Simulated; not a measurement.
# CH₃B₂Br: single points with varied inputs

How do the results and run time of CH₃B₂Br respond when the settings are drawn wide?

Program: an electronic-structure code, Gaussian basis. Level of theory: the settings change from run to run. These are calculated values, not measurements.

**1. The relaxed structure**

An earlier PBE0-D4 in a triple-zeta def2 set relaxation fixed the geometry.

SMILES `BrC1BB1`, 7 atoms, charge 0, spin multiplicity 1.

Atoms are counted from 1 here; the program's logs count them from 0.

Bond lengths: Br1–C2 1.896 Å, C2–B3 1.445 Å, C2–B4 1.604 Å, C2–H5 1.154 Å, B3–B4 1.560 Å, B3–H6 1.178 Å, B4–H7 1.187 Å. Angles: Br1–C2–B3 141.4°, Br1–C2–B4 157.3°, Br1–C2–H5 98.5°, B3–C2–B4 61.3°, B3–C2–H5 120.1°, B4–C2–H5 58.8°, C2–B3–B4 64.4°, C2–B3–H6 140.1°, B4–B3–H6 155.5°, C2–B4–B3 54.3°, C2–B4–H7 136.6°, B3–B4–H7 169.1°.

**2. HSE06/STO-3G**

This run has atoms shaken by 0.08 Å, D4 dispersion.

File in.yaml:

```yaml
crystal:
  periodic: [false, false, false]
  atoms:
    - {symbol: Br, position_ang: [-2.280477, -1.070324, -0.394087]}
    - {symbol: C, position_ang: [-0.635460, -0.238016, -0.214179]}
    - {symbol: B, position_ang: [0.073285, 0.476482, 0.933586]}
    - {symbol: B, position_ang: [1.003183, 0.232234, -0.283112]}
    - {symbol: H, position_ang: [0.188602, -0.504709, -1.120846]}
    - {symbol: H, position_ang: [-0.268987, 0.948605, 2.036016]}
    - {symbol: H, position_ang: [1.759217, 0.062021, -1.200335]}
basis:
  gaussian: {orbitals: STO-3G}
hamiltonian: {xc: {name: HSE06}, dispersion: d4}
output: {forces: true}
```

Launch:

```console
$ dft run in.yaml --threads 2 --pin off --events-out ev --progress --plain --max-ram 4352MiB
```

What it wrote:

```text
Functional definition: HSE06
  name "HSE06"
  cite "Heyd, Scuseria & Ernzerhof, J. Chem. Phys. 118, 8207 (2003) doi:10.1063/1.1564060"
  cite "Krukau, Vydrov, Izmaylov & Scuseria, J. Chem. Phys. 125, 224106 (2006) doi:10.1063/1.2404663"
  cite "Heyd & Scuseria, J. Chem. Phys. 120, 7274 (2004) doi:10.1063/1.1668634"
  cite "Ernzerhof & Perdew, J. Chem. Phys. 109, 3313 (1998) doi:10.1063/1.476928"
  cite "Perdew, Burke & Ernzerhof, Phys. Rev. Lett. 77, 3865 (1996) doi:10.1103/PhysRevLett.77.3865"
  parent pbe
  parameter a = 0.25
  parameter omega = 0.11/bohr
  # The whole range is PBE's own exchange, as in plane waves. The composition of these papers is wPBEh.
  exchange = pbe_x - a*pbe_x_sr(omega) + a*exact_x_sr(omega)
  correlation = pbe_c
421 factors; integrals over basis functions are off by at most 9.7e-5 eV
61 factors; integrals over basis functions are off by at most 1.9e-7 eV
mean field evaluation 1: about -71675.0899 eV, gradient 1.7e1 eV
mean field evaluation 2: about -71673.6897 eV, gradient 2.8e1 eV
mean field evaluation 4: about -71676.0524 eV, gradient 1.3e0 eV
mean field evaluation 8: about -71675.9886 eV, gradient 1.5e-2 eV
mean field -71675.98863037 eV, -2634.0439984362 hartree, gradient 3.4e-6 eV, S^2 0.000000; 0 other end points of the search recorded, 0 dependent functions left out
the calculation of the forces begins
reference -71675.98864768 eV, -2634.0439990723 hartree; 27, 27 occupied and 9, 9 virtual orbitals, 421 factors
Total energy: -71676.09528471 eV, -2634.0479179108 hartree
Atom 0 at    -2.280477    -1.070324    -0.394087 Å, force    -0.173767    -0.180486    -0.625698 eV/Å
Atom 1 at    -0.635460    -0.238016    -0.214179 Å, force     3.477293     1.368642     2.146568 eV/Å
Atom 2 at     0.073285     0.476482     0.933586 Å, force    -1.299476    -0.162957    -0.807888 eV/Å
Atom 3 at     1.003183     0.232234    -0.283112 Å, force    -0.402909     0.117889     0.221277 eV/Å
Atom 4 at     0.188602    -0.504709    -1.120846 Å, force    -2.468386    -0.621897     0.301731 eV/Å
Atom 5 at    -0.268987     0.948605     2.036016 Å, force     0.782610    -0.998437    -2.157078 eV/Å
Atom 6 at     1.759217     0.062021    -1.200335 Å, force     0.084636     0.477245     0.921089 eV/Å
Dipole moment:     0.004094    -0.195970    -0.348650 e Å
```

Wall time 0.85 s (2 threads of Arm Neoverse V1, shared host).

Largest force 4.310 eV/Å, dipole 1.92 D.

**3. CCSD(T)/def2-SVPD**

This run has charge +1, multiplicity 2, atoms shaken by 0.08 Å.

File in.yaml:

```yaml
crystal:
  periodic: [false, false, false]
  atoms:
    - {symbol: Br, position_ang: [-2.186070, -1.072421, -0.479590]}
    - {symbol: C, position_ang: [-0.510257, -0.116017, -0.006402]}
    - {symbol: B, position_ang: [0.102834, 0.436792, 0.977996]}
    - {symbol: B, position_ang: [0.944344, 0.170253, -0.222506]}
    - {symbol: H, position_ang: [0.072838, -0.404272, -1.049814]}
    - {symbol: H, position_ang: [-0.405630, 0.884422, 2.050991]}
    - {symbol: H, position_ang: [1.703294, 0.085301, -1.115063]}
basis:
  gaussian: {orbitals: def2-SVPD}
total_charge: 1
magnetization: {spin_polarized: true, initial_magnetization: 1}
hamiltonian: {xc: {name: HF}}
correlation: {method: ccsd_t}
```

Launched as before.

What it wrote:

```text
Functional definition: HF
  name "HF"
  cite "Fock, Z. Phys. 61, 126 (1930) doi:10.1007/BF01340294"
  parent pbe
  exchange = exact_x
  correlation = 0
1231 factors; integrals over basis functions are off by at most 8.1e-4 eV
mean field evaluation 1: about -72391.8917 eV, gradient 2.5e1 eV
mean field evaluation 2: about -72391.9549 eV, gradient 2.5e1 eV
mean field evaluation 4: about -72395.5553 eV, gradient 3.6e0 eV
mean field evaluation 8: about -72395.7421 eV, gradient 5.3e-1 eV
mean field evaluation 16: about -72395.7964 eV, gradient 2.5e-1 eV
mean field evaluation 32: about -72395.6657 eV, gradient 8.1e-1 eV
mean field evaluation 64: about -72396.0824 eV, gradient 4.7e-1 eV
mean field evaluation 96: about -72395.8840 eV, gradient 3.8e-1 eV
mean field evaluation 128: about -72395.6926 eV, gradient 4.5e-1 eV
mean field evaluation 160: about -72395.8797 eV, gradient 9.8e-2 eV
mean field evaluation 192: about -72395.3158 eV, gradient 1.4e0 eV
mean field evaluation 224: about -72395.4379 eV, gradient 9.4e-1 eV
mean field evaluation 256: about -72395.8470 eV, gradient 2.6e-1 eV
mean field evaluation 288: about -72393.8743 eV, gradient 6.0e-1 eV
mean field evaluation 320: about -72394.0289 eV, gradient 1.7e0 eV
mean field evaluation 352: about -72395.8556 eV, gradient 1.5e-1 eV
mean field evaluation 384: about -72396.0903 eV, gradient 1.2e-2 eV
mean field evaluation 416: about -72395.4352 eV, gradient 8.2e-1 eV
mean field -72396.09034158 eV, -2660.5072482206 hartree, gradient 2.3e-6 eV, S^2 0.798147; 10 other end points of the search recorded, 0 dependent functions left out
determinant -72396.09034158 eV, -2660.5072482206 hartree, with singles and doubles -72411.35494337 eV, -2661.0682119894 hartree
determinant -72395.88772979 eV, -2660.4998023746 hartree, with singles and doubles -72411.18688747 eV, -2661.0620360494 hartree
determinant -72395.84720990 eV, -2660.4983132962 hartree, with singles and doubles -72411.28340484 eV, -2661.0655829972 hartree
determinant -72395.71184560 eV, -2660.4933387498 hartree, with singles and doubles -72411.03465203 eV, -2661.0564415001 hartree
determinant -72396.09034158 eV, -2660.5072482206 hartree, with singles and doubles -72411.36247827 eV, -2661.0684888920 hartree
determinant -72395.88772979 eV, -2660.4998023746 hartree, with singles and doubles -72411.25516878 eV, -2661.0645453411 hartree
determinant -72395.84720990 eV, -2660.4983132962 hartree, with singles and doubles -72411.31745940 eV, -2661.0668344790 hartree
determinant -72395.71184560 eV, -2660.4933387498 hartree, with singles and doubles -72411.22688597 eV, -2661.0635059671 hartree
12 core orbitals not correlated: weight in the atoms' cores, before any rotation towards them, 1.000 or more for the frozen orbitals, at most 0.000 for the correlated occupied ones
reference -72396.09034158 eV, -2660.5072482206 hartree; 15, 14 occupied and 98, 99 virtual orbitals, 1231 factors
second order -14.40107585 eV of doubles, -0.00000000 eV of singles
cycle   1  -15.27213631 eV  change    3.7e-7 eV  update   2.6e-6
perturbative correction -0.63105063 eV, -0.0231906831 hartree
Total energy: -72411.99352853 eV, -2661.0916795613 hartree
```

Wall time 6.9 min (2 threads of Arm Neoverse V1, shared host); peak memory 1.7 GiB.

⟨S²⟩ 0.798, T1 0.037.

**4. CAM-B3LYP/pcseg-2**

Set apart from the defaults: atoms shaken by 0.03 Å, density fitting with def2-universal-jkfit.

File in.yaml:

```yaml
crystal:
  periodic: [false, false, false]
  atoms:
    - {symbol: Br, position_ang: [-2.258694, -1.049232, -0.586364]}
    - {symbol: C, position_ang: [-0.527509, -0.225539, -0.103148]}
    - {symbol: B, position_ang: [0.115584, 0.484735, 0.875328]}
    - {symbol: B, position_ang: [0.966372, 0.216541, -0.281777]}
    - {symbol: H, position_ang: [0.031591, -0.472923, -1.050106]}
    - {symbol: H, position_ang: [-0.121800, 0.896770, 2.048671]}
    - {symbol: H, position_ang: [1.845686, 0.016556, -1.118371]}
basis:
  gaussian: {orbitals: pcseg-2, fitting: {mean_field: def2-universal-jkfit}}
hamiltonian: {xc: {name: CAM-B3LYP}}
```

The command is unchanged.

What it wrote:

```text
Functional definition: CAM-B3LYP
  name "CAM-B3LYP"
  cite "Yanai, Tew & Handy, Chem. Phys. Lett. 393, 51 (2004) doi:10.1016/j.cplett.2004.06.011"
  cite "Iikura, Tsuneda, Yanai & Hirao, J. Chem. Phys. 115, 3540 (2001) doi:10.1063/1.1383587"
  cite "Becke, Phys. Rev. A 38, 3098 (1988) doi:10.1103/PhysRevA.38.3098"
  cite "Lee, Yang & Parr, Phys. Rev. B 37, 785 (1988) doi:10.1103/PhysRevB.37.785"
  cite "Vosko, Wilk & Nusair, Can. J. Phys. 58, 1200 (1980) doi:10.1139/p80-159"
  parameter alpha = 0.19
  parameter beta = 0.46
  parameter omega = 0.33/bohr
  parameter ac = 0.81
  # Exact exchange under (alpha + beta erf(omega r))/r, Becke's under what is left of 1/r.
  exchange = (1 - alpha - beta)*b88_x + beta*b88_x_sr(omega) + alpha*exact_x + beta*exact_x_lr(omega)
  correlation = (1 - ac)*vwn5_c + ac*lyp_c
545 factors; integrals over basis functions are off by at most 1.1e0 eV
545 factors; integrals over basis functions are off by at most 5.2e-6 eV
mean field evaluation 1: about -72479.6848 eV, gradient 4.9e1 eV
mean field evaluation 2: about -72478.9325 eV, gradient 5.0e1 eV
mean field evaluation 4: about -72485.5758 eV, gradient 3.5e0 eV
mean field evaluation 8: about -72485.6082 eV, gradient 4.3e-2 eV
mean field evaluation 16: about -72485.6082 eV, gradient 1.2e-5 eV
mean field -72485.60819924 eV, -2663.7969688123 hartree, gradient 1.2e-5 eV, S^2 0.000000; 0 other end points of the search recorded, 0 dependent functions left out
reference -72485.60832283 eV, -2663.7969733540 hartree; 27, 27 occupied and 148, 148 virtual orbitals, 545 factors
Total energy: -72485.60832283 eV, -2663.7969733540 hartree
```

Run time: 3.4 s. Hardware: 2 threads of Arm Neoverse V1, shared host.

**5. B2GP-PLYP/cc-pVDZ**

This run has density fitting with def2-universal-jkfit, a point charge of 0.50 e beside it.

File in.yaml:

```yaml
crystal:
  periodic: [false, false, false]
  atoms:
    - {symbol: Br, position_ang: [-2.218855, -1.008082, -0.537709]}
    - {symbol: C, position_ang: [-0.548366, -0.233603, -0.085796]}
    - {symbol: B, position_ang: [0.110801, 0.489673, 0.976779]}
    - {symbol: B, position_ang: [0.987182, 0.189556, -0.278502]}
    - {symbol: H, position_ang: [0.027711, -0.495603, -1.050379]}
    - {symbol: H, position_ang: [-0.112863, 0.921708, 2.050159]}
    - {symbol: H, position_ang: [1.815688, 0.068452, -1.120253]}
basis:
  gaussian: {orbitals: cc-pVDZ, fitting: {mean_field: def2-universal-jkfit}, point_charges: [{charge: 0.50, position_ang: [5.120, 0.563, 0.516]}]}
hamiltonian: {xc: {name: B2GP-PLYP}}
output: {forces: true}
```

Launched as before.

What it wrote:

```text
Functional definition: B2GP-PLYP
  name "B2GP-PLYP"
  cite "Karton, Tarnopolsky, Lamère, Schatz & Martin, J. Phys. Chem. A 112, 12868 (2008) doi:10.1021/jp801805p"
  cite "Becke, Phys. Rev. A 38, 3098 (1988) doi:10.1103/PhysRevA.38.3098"
  cite "Lee, Yang & Parr, Phys. Rev. B 37, 785 (1988) doi:10.1103/PhysRevB.37.785"
  parameter a = 0.65
  parameter c = 0.36
  exchange = (1 - a)*b88_x + a*exact_x
  correlation = (1 - c)*lyp_c + c*(mp2_os + mp2_ss)
545 factors; integrals over basis functions are off by at most 2.2e-1 eV
mean field evaluation 1: about -72454.9986 eV, gradient 2.4e1 eV
mean field evaluation 2: about -72454.9985 eV, gradient 2.4e1 eV
mean field evaluation 4: about -72456.9187 eV, gradient 2.9e0 eV
mean field evaluation 8: about -72456.9486 eV, gradient 8.7e-2 eV
mean field evaluation 16: about -72456.9486 eV, gradient 4.4e-6 eV
mean field -72456.94863900 eV, -2662.7437493996 hartree, gradient 4.4e-6 eV, S^2 0.000000; 0 other end points of the search recorded, 0 dependent functions left out
12 core orbitals not correlated: weight in the atoms' cores, before any rotation towards them, 1.000 or more for the frozen orbitals, at most 0.000 for the correlated occupied ones
reference -72456.94874910 eV, -2662.7437534456 hartree; 15, 15 occupied and 57, 57 virtual orbitals, 545 factors
second order -14.02729512 eV of doubles, -0.00000000 eV of singles
the calculation of the forces begins
Total energy: -72461.99857534 eV, -2662.9293311370 hartree
Atom 0 at    -2.218855    -1.008082    -0.537709 Å, force    -0.182058    -0.062822    -0.026633 eV/Å
Atom 1 at    -0.548366    -0.233603    -0.085796 Å, force    -0.581978    -0.358086    -0.321254 eV/Å
Atom 2 at     0.110801     0.489673     0.976779 Å, force     0.179518     0.362676     0.661243 eV/Å
Atom 3 at     0.987182     0.189556    -0.278502 Å, force     0.515545     0.087884    -0.204161 eV/Å
Atom 4 at     0.027711    -0.495603    -1.050379 Å, force     0.022838    -0.041988    -0.102551 eV/Å
Atom 5 at    -0.112863     0.921708     2.050159 Å, force    -0.045467     0.033826     0.117165 eV/Å
Atom 6 at     1.815688     0.068452    -1.120253 Å, force     0.119800    -0.029211    -0.138188 eV/Å
Dipole moment:    -0.100318    -0.142200    -0.279010 e Å
```

Wall time 3.7 s (2 threads of Arm Neoverse V1, shared host).

Largest force 0.775 eV/Å, dipole 1.58 D.

**6. wB97X/def2-mTZVP**

Set apart from the defaults: coordinates scaled by 1.25, density fitting with cc-pVTZ-jkfit.

File in.yaml:

```yaml
crystal:
  periodic: [false, false, false]
  atoms:
    - {symbol: Br, position_ang: [-2.773569, -1.260103, -0.672136]}
    - {symbol: C, position_ang: [-0.685457, -0.292004, -0.107245]}
    - {symbol: B, position_ang: [0.138502, 0.612092, 1.220974]}
    - {symbol: B, position_ang: [1.233978, 0.236945, -0.348127]}
    - {symbol: H, position_ang: [0.034638, -0.619504, -1.312973]}
    - {symbol: H, position_ang: [-0.141079, 1.152135, 2.562699]}
    - {symbol: H, position_ang: [2.269610, 0.085565, -1.400316]}
basis:
  gaussian: {orbitals: def2-mTZVP, fitting: {mean_field: cc-pVTZ-jkfit}}
hamiltonian: {xc: {name: wB97X}}
output: {forces: true}
```

Launched as before.

What it wrote:

```text
Functional definition: wB97X
  name "wB97X"
  cite "Chai & Head-Gordon, J. Chem. Phys. 128, 084106 (2008) doi:10.1063/1.2834918"
  cite "Becke, J. Chem. Phys. 107, 8554 (1997) doi:10.1063/1.475007"
  parameter omega = 0.3/bohr
  parameter cx = 0.157706
  parameter cx1 = 0.726479
  parameter cx2 = 1.04760
  parameter cx3 = -5.70635
  parameter cx4 = 13.2794
  parameter css1 = -4.33879
  parameter css2 = 18.2308
  parameter css3 = -31.7430
  parameter css4 = 17.2901
  parameter cos1 = 2.37031
  parameter cos2 = -11.3995
  parameter cos3 = 6.58405
  parameter cos4 = -3.78132
  # The coefficients of nought are those of the uniform gas.
  exchange = spin_sum(e_x_unif_sr(omega)*poly(b97_u_x, 1 - cx, cx1, cx2, cx3, cx4)) + cx*exact_x_sr(omega)
      + exact_x_lr(omega)
  correlation = spin_sum(e_c_pw_same_spin*poly(b97_u_same, 1, css1, css2, css3, css4))
      + integral(e_c_pw_opposite_spin*poly(b97_u_opposite, 1, cos1, cos2, cos3, cos4))
534 factors; integrals over basis functions are off by at most 3.1e-1 eV
534 factors; integrals over basis functions are off by at most 1.9e-6 eV
mean field evaluation 1: about -72473.7907 eV, gradient 2.2e1 eV
mean field evaluation 2: about -72473.8288 eV, gradient 2.7e1 eV
mean field evaluation 4: about -72476.1318 eV, gradient 2.4e0 eV
mean field evaluation 8: about -72476.1661 eV, gradient 1.4e-1 eV
mean field evaluation 16: about -72476.1665 eV, gradient 1.6e-4 eV
mean field -72476.16647001 eV, -2663.4499916627 hartree, gradient 7.7e-5 eV, S^2 0.000000; 0 other end points of the search recorded, 0 dependent functions left out
the calculation of the forces begins
reference -72476.16643300 eV, -2663.4499903026 hartree; 27, 27 occupied and 75, 75 virtual orbitals, 534 factors
Total energy: -72476.16643300 eV, -2663.4499903026 hartree
Atom 0 at    -2.773569    -1.260103    -0.672136 Å, force     2.865379     1.287681     0.689066 eV/Å
Atom 1 at    -0.685457    -0.292004    -0.107245 Å, force     2.921136     1.228301     0.527729 eV/Å
Atom 2 at     0.138502     0.612092     1.220974 Å, force    -0.961124    -2.303889    -4.190269 eV/Å
Atom 3 at     1.233978     0.236945    -0.348127 Å, force    -1.516522    -0.234996     0.583095 eV/Å
Atom 4 at     0.034638    -0.619504    -1.312973 Å, force    -1.343859     1.153751     3.398292 eV/Å
Atom 5 at    -0.141079     1.152135     2.562699 Å, force     0.768524    -1.502431    -3.725315 eV/Å
Atom 6 at     2.269610     0.085565    -1.400316 Å, force    -2.733534     0.371584     2.717402 eV/Å
Dipole moment:     0.659290     0.209057    -0.025347 e Å
```

Run time: 4.1 s. Hardware: 2 threads of Arm Neoverse V1, shared host.

Largest force 4.878 eV/Å, dipole 3.32 D.

**7. BCCD(T)/STO-3G**

Set apart from the defaults: charge +1, multiplicity 2, atoms shaken by 0.15 Å.

File in.yaml:

```yaml
crystal:
  periodic: [false, false, false]
  atoms:
    - {symbol: Br, position_ang: [-2.280275, -1.146227, -0.328223]}
    - {symbol: C, position_ang: [-0.644649, -0.301078, 0.008892]}
    - {symbol: B, position_ang: [0.274440, 0.444877, 0.909970]}
    - {symbol: B, position_ang: [1.130484, 0.316986, -0.293016]}
    - {symbol: H, position_ang: [0.122808, -0.653358, -0.893206]}
    - {symbol: H, position_ang: [0.161467, 0.947640, 2.039716]}
    - {symbol: H, position_ang: [1.819338, -0.013172, -1.362023]}
basis:
  gaussian: {orbitals: STO-3G}
total_charge: 1
magnetization: {spin_polarized: true, initial_magnetization: 1}
hamiltonian: {xc: {name: HF}}
correlation: {method: bccd_t}
```

Launched as before.

What it wrote:

```text
Functional definition: HF
  name "HF"
  cite "Fock, Z. Phys. 61, 126 (1930) doi:10.1007/BF01340294"
  parent pbe
  exchange = exact_x
  correlation = 0
420 factors; integrals over basis functions are off by at most 8.6e-5 eV
mean field evaluation 1: about -71621.2910 eV, gradient 1.5e1 eV
mean field evaluation 2: about -71621.3482 eV, gradient 1.5e1 eV
mean field evaluation 4: about -71623.6676 eV, gradient 2.1e0 eV
mean field evaluation 8: about -71623.7533 eV, gradient 1.2e-1 eV
mean field evaluation 16: about -71623.3450 eV, gradient 5.7e0 eV
mean field evaluation 32: about -71622.3530 eV, gradient 1.0e0 eV
mean field evaluation 64: about -71610.9360 eV, gradient 1.1e1 eV
mean field evaluation 96: about -71617.3480 eV, gradient 1.2e-2 eV
mean field evaluation 128: about -71620.7721 eV, gradient 1.4e0 eV
mean field evaluation 160: about -71620.9376 eV, gradient 6.5e-1 eV
mean field -71623.75284485 eV, -2632.1243687250 hartree, gradient 2.2e-6 eV, S^2 0.762828; 4 other end points of the search recorded, 0 dependent functions left out
determinant -71623.75284485 eV, -2632.1243687250 hartree, with singles and doubles -71629.02889638 eV, -2632.3182600423 hartree
determinant -71622.46894049 eV, -2632.0771861100 hartree, with singles and doubles -71628.12254304 eV, -2632.2849521715 hartree
determinant -71620.28417149 eV, -2631.9968973301 hartree, with singles and doubles -71624.57666497 eV, -2632.1546435560 hartree
12 core orbitals not correlated: weight in the atoms' cores, before any rotation towards them, 1.000 or more for the frozen orbitals, at most 0.000 for the correlated occupied ones
reference -71623.75284485 eV, -2632.1243687250 hartree; 15, 14 occupied and 9, 10 virtual orbitals, 420 factors
second order -3.97886323 eV of doubles, -0.00000000 eV of singles
cycle   1  -5.27318501 eV  change    2.9e-3 eV  update   4.8e-2
cycle   2  -5.26709558 eV  change    6.1e-3 eV  update   1.4e-2
cycle   3  -5.25921553 eV  change    7.9e-3 eV  update   9.3e-3
cycle   4  -5.25994614 eV  change   -7.3e-4 eV  update   6.7e-3
cycle   5  -5.25958053 eV  change    3.7e-4 eV  update   4.2e-3
cycle   6  -5.25932276 eV  change    2.6e-4 eV  update   1.9e-3
cycle   7  -5.25914735 eV  change    1.8e-4 eV  update   1.0e-3
cycle   8  -5.25924297 eV  change   -9.6e-5 eV  update   5.9e-4
cycle   9  -5.25931589 eV  change   -7.3e-5 eV  update   4.0e-4
cycle  10  -5.25908094 eV  change    2.3e-4 eV  update   3.0e-4
cycle  11  -5.25903971 eV  change    4.1e-5 eV  update   2.4e-4
cycle  12  -5.25904943 eV  change   -9.7e-6 eV  update   1.6e-4
cycle  13  -5.25910932 eV  change   -6.0e-5 eV  update   1.1e-4
cycle  14  -5.25911840 eV  change   -9.1e-6 eV  update   7.3e-5
cycle  15  -5.25912105 eV  change   -2.7e-6 eV  update   4.7e-5
cycle  16  -5.25909759 eV  change    2.3e-5 eV  update   3.1e-5
perturbative correction -0.19213753 eV, -0.0070609240 hartree
Total energy: -71629.20407997 eV, -2632.3246979207 hartree
```

Wall time 2 s (2 threads of Arm Neoverse V1, shared host).

⟨S²⟩ 0.763.

(Continued in part 2 of 2.)
